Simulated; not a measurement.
# C5H5F3: a spread of methods and bases, part 2 of 2

Gaussian basis; the settings change from run to run. The steps go on from the part before.

### Step 7. B2GP-PLYP/def2-mTZVP

This run has density fitting with def2-universal-jkfit.

Contents of in.yaml:

```yaml
crystal:
  periodic: [false, false, false]
  atoms:
    - {symbol: F, position_ang: [-0.071690, -1.348850, 2.267966]}
    - {symbol: C, position_ang: [-0.096638, -0.618505, 1.163771]}
    - {symbol: C, position_ang: [-0.870956, 0.436295, 0.958996]}
    - {symbol: C, position_ang: [-0.571366, 0.988292, -0.386404]}
    - {symbol: F, position_ang: [-1.698487, 1.138353, -1.142549]}
    - {symbol: F, position_ang: [-0.042539, 2.248482, -0.296776]}
    - {symbol: C, position_ang: [0.415497, 0.018275, -1.043194]}
    - {symbol: C, position_ang: [0.821992, -0.976472, 0.051239]}
    - {symbol: H, position_ang: [-1.586534, 0.871982, 1.640128]}
    - {symbol: H, position_ang: [1.260033, 0.571515, -1.451619]}
    - {symbol: H, position_ang: [-0.093665, -0.483985, -1.865182]}
    - {symbol: H, position_ang: [0.691623, -2.019699, -0.247634]}
    - {symbol: H, position_ang: [1.863231, -0.860483, 0.366056]}
basis:
  gaussian: {orbitals: def2-mTZVP, fitting: {mean_field: def2-universal-jkfit}}
hamiltonian: {xc: {name: B2GP-PLYP}}
output: {forces: true}
```

Started as:

```sh
$ dft run in.yaml --threads 4 --pin off --events-out ev --progress --plain --max-ram 11315MiB
```

Output:

```text
Functional definition: B2GP-PLYP
  name "B2GP-PLYP"
  cite "Karton, Tarnopolsky, Lamère, Schatz & Martin, J. Phys. Chem. A 112, 12868 (2008) doi:10.1021/jp801805p"
  cite "Becke, Phys. Rev. A 38, 3098 (1988) doi:10.1103/PhysRevA.38.3098"
  cite "Lee, Yang & Parr, Phys. Rev. B 37, 785 (1988) doi:10.1103/PhysRevB.37.785"
  parameter a = 0.65
  parameter c = 0.36
  exchange = (1 - a)*b88_x + a*exact_x
  correlation = (1 - c)*lyp_c + c*(mp2_os + mp2_ss)
696 factors; integrals over basis functions are off by at most 1.6e0 eV
mean field evaluation 1: about -13388.1475 eV, gradient 4.9e1 eV
mean field evaluation 2: about -13388.1477 eV, gradient 4.9e1 eV
mean field evaluation 4: about -13393.0204 eV, gradient 3.6e0 eV
mean field evaluation 8: about -13393.0530 eV, gradient 8.9e-2 eV
mean field evaluation 16: about -13393.0530 eV, gradient 2.1e-5 eV
mean field -13393.05300150 eV, -492.1856196679 hartree, gradient 1.6e-6 eV, S^2 0.000000; 0 other end points of the search recorded, 0 dependent functions left out
8 core orbitals not correlated: weight in the atoms' cores, before any rotation towards them, 1.000 or more for the frozen orbitals, at most 0.000 for the correlated occupied ones
reference -13393.05311845 eV, -492.1856239654 hartree; 23, 23 occupied and 136, 136 virtual orbitals, 696 factors
second order -38.89938921 eV of doubles, -0.00000000 eV of singles
the calculation of the forces begins
Total energy: -13407.05689856 eV, -492.7002533926 hartree
Atom 0 at    -0.071690    -1.348850     2.267966 Å, force     0.008578    -0.329721     0.497231 eV/Å
Atom 1 at    -0.096638    -0.618505     1.163771 Å, force    -0.060361     0.291028    -0.359192 eV/Å
Atom 2 at    -0.870956     0.436295     0.958996 Å, force    -0.160140     0.080020     0.137070 eV/Å
Atom 3 at    -0.571366     0.988292    -0.386404 Å, force     0.165523    -0.321569     0.178303 eV/Å
Atom 4 at    -1.698487     1.138353    -1.142549 Å, force    -0.358185     0.035522    -0.232586 eV/Å
Atom 5 at    -0.042539     2.248482    -0.296776 Å, force     0.170739     0.381827     0.035580 eV/Å
Atom 6 at     0.415497     0.018275    -1.043194 Å, force     0.070453     0.007029    -0.318894 eV/Å
Atom 7 at     0.821992    -0.976472     0.051239 Å, force     0.263623    -0.235841     0.002014 eV/Å
Atom 8 at    -1.586534     0.871982     1.640128 Å, force     0.079643    -0.047283    -0.082502 eV/Å
Atom 9 at     1.260033     0.571515    -1.451619 Å, force    -0.105704    -0.066422     0.053783 eV/Å
Atom 10 at    -0.093665    -0.483985    -1.865182 Å, force     0.057875     0.062488     0.111246 eV/Å
Atom 11 at     0.691623    -2.019699    -0.247634 Å, force     0.007746     0.143930     0.029322 eV/Å
Atom 12 at     1.863231    -0.860483     0.366056 Å, force    -0.139790    -0.001008    -0.051375 eV/Å
Dipole moment:     0.295343    -0.383451    -0.064237 e Å
```

Wall time 7 s (4 threads of Arm Neoverse V1, shared host).

Largest force 0.597 eV/Å, dipole 2.35 D.

### Step 8. RPA/def2-mTZVP

This run has correlated electrons set to outside_noble_gas, the search for lower states set to off.

in.yaml: that of step 7 with these lines changed.

```diff
@@ -17,4 +17,5 @@
 basis:
-  gaussian: {orbitals: def2-mTZVP, fitting: {mean_field: def2-universal-jkfit}}
-hamiltonian: {xc: {name: B2GP-PLYP}}
-output: {forces: true}
+  gaussian: {orbitals: def2-mTZVP}
+hamiltonian: {xc: {name: PBE}}
+correlation: {method: rpa, electrons: outside_noble_gas}
+scf: {lower_state_search: off}
```

Same command.

Output:

```text
Functional definition: PBE
  name "PBE"
  cite "Perdew, Burke & Ernzerhof, Phys. Rev. Lett. 77, 3865 (1996) doi:10.1103/PhysRevLett.77.3865"
  parent pbe
  parameter kappa = 0.804
  parameter beta = 0.06672455060314922
  exchange = pbe_x(kappa = kappa, mu = beta*pi^2/3)
  correlation = pbe_c(beta = beta)
these checks for a lower state are left out or cut short: stability, starts, cluster_reference, orbital_swaps, neighbouring_geometries, increment
1497 factors; integrals over basis functions are off by at most 9.9e-4 eV
mean field evaluation 1: about -13393.9834 eV, gradient 7.8e1 eV
mean field evaluation 2: about -13393.9676 eV, gradient 7.8e1 eV
mean field evaluation 4: about -13406.0476 eV, gradient 2.6e1 eV
mean field evaluation 8: about -13407.2331 eV, gradient 3.2e-1 eV
mean field evaluation 16: about -13407.2318 eV, gradient 5.4e-4 eV
mean field -13407.23182510 eV, -492.7066818243 hartree, gradient 7.6e-6 eV, S^2 0.000000; 0 other end points of the search recorded, 0 dependent functions left out
8 core orbitals not correlated: weight in the atoms' cores, before any rotation towards them, 1.000 or more for the frozen orbitals, at most 0.000 for the correlated occupied ones
reference -13351.01701904 eV, -490.6408258054 hartree; 23, 23 occupied and 136, 136 virtual orbitals, 1497 factors
Total energy: -13402.12519628 eV, -492.5190166766 hartree
Checks for a lower state left out: stability, starts, cluster_reference, orbital_swaps, neighbouring_geometries, increment
```

Run time: 2.9 s. Hardware: 4 threads of Arm Neoverse V1, shared host.

### Step 9. PBE0/cc-pVTZ-DK

Options: charge -1, multiplicity 2, D3(BJ) with three-body dispersion.

in.yaml: that of step 8 with these lines changed.

```diff
@@ -17,5 +17,5 @@
 basis:
-  gaussian: {orbitals: def2-mTZVP}
-hamiltonian: {xc: {name: PBE}}
-correlation: {method: rpa, electrons: outside_noble_gas}
-scf: {lower_state_search: off}
+  gaussian: {orbitals: cc-pVTZ-DK}
+total_charge: -1
+magnetization: {spin_polarized: true, initial_magnetization: 1}
+hamiltonian: {xc: {name: PBE0}, dispersion: d3bjatm}
```

Launched as before.

Output:

```text
Functional definition: PBE0
  name "PBE0"
  cite "Adamo & Barone, J. Chem. Phys. 110, 6158 (1999) doi:10.1063/1.478522"
  cite "Perdew, Burke & Ernzerhof, Phys. Rev. Lett. 77, 3865 (1996) doi:10.1103/PhysRevLett.77.3865"
  parent pbe
  parameter a = 0.25
  parameter kappa = 0.804
  parameter beta = 0.06672455060314922
  exchange = (1 - a)*pbe_x(kappa = kappa, mu = beta*pi^2/3) + a*exact_x
  correlation = pbe_c(beta = beta)
1608 factors; their error is unknown
mean field evaluation 1: about -13407.7963 eV, gradient 4.1e1 eV
mean field evaluation 2: about -13398.9572 eV, gradient 5.6e1 eV
mean field evaluation 4: about -13414.9364 eV, gradient 3.2e0 eV
mean field evaluation 8: about -13414.9911 eV, gradient 1.8e-1 eV
mean field evaluation 16: about -13414.9743 eV, gradient 2.6e-3 eV
mean field evaluation 32: about -13414.9743 eV, gradient 2.5e-5 eV
mean field -13414.97432089 eV, -492.9912132966 hartree, gradient 1.3e-5 eV, S^2 0.754572; 5 other end points of the search recorded, 0 dependent functions left out
reference -13414.97434992 eV, -492.9912143635 hartree; 32, 31 occupied and 278, 279 virtual orbitals, 1608 factors
Total energy: -13415.22284278 eV, -493.0003463076 hartree
Relativity: scalar
```

Wall time 24 s (4 threads of Arm Neoverse V1, shared host); peak memory 1.4 GiB.

⟨S²⟩ 0.755.

### Step 10. All runs side by side

| level | charge | multiplicity | geometry | functions | energy (eV) | time |
| --- | --- | --- | --- | --- | --- | --- |
| HSE06/def2-mTZVPP | -1 | 2 | relaxed | 192 | -13405.464 | 7.5 s |
| B3LYP5/def2-TZVPP | -1 | 2 | relaxed | 318 | -13414.148 | 29 s |
| wPBEh/def2-TZVPP | -1 | 2 | scaled, point charge | 318 | -13410.324 | 50 s |
| B97M-V/cc-pVDZ | 0 | 1 | relaxed | 137 | -13414.950 | 23 s |
| r2SCAN50/cc-pVDZ | 0 | 1 | relaxed | 137 | -13416.773 | 3.5 s |
| B2GP-PLYP/def2-mTZVP | 0 | 1 | relaxed | 167 | -13407.057 | 7 s |
| RPA/def2-mTZVP | 0 | 1 | relaxed | 167 | -13402.125 | 2.9 s |
| PBE0/cc-pVTZ-DK | -1 | 2 | relaxed | 310 | -13415.223 | 24 s |

### Step 11. What came out

This closing draws on all 2 parts.

| quantity | value |
| --- | --- |
| runs | 8 |
| quickest | RPA/def2-mTZVP, 2.9 s |
| slowest | wPBEh/def2-TZVPP, 50 s |
| spread of total energies, same state and geometry | 14.6 eV |
| dipole, same state and geometry | 2.12 to 2.35 D |

Run time spans a factor of 17, from RPA/def2-mTZVP to wPBEh/def2-TZVPP. The jobs differ in tasks and options as well as level. The totals spread over 15 eV; they can't be compared across methods or bases. At the PBE0-D4/def2-TZVP geometry and in the same state, the sound runs without point charges leave forces up to 0.69 eV/Å (r2SCAN50/cc-pVDZ). At that geometry and state the dipole changes by 11 % between the lowest and highest value.
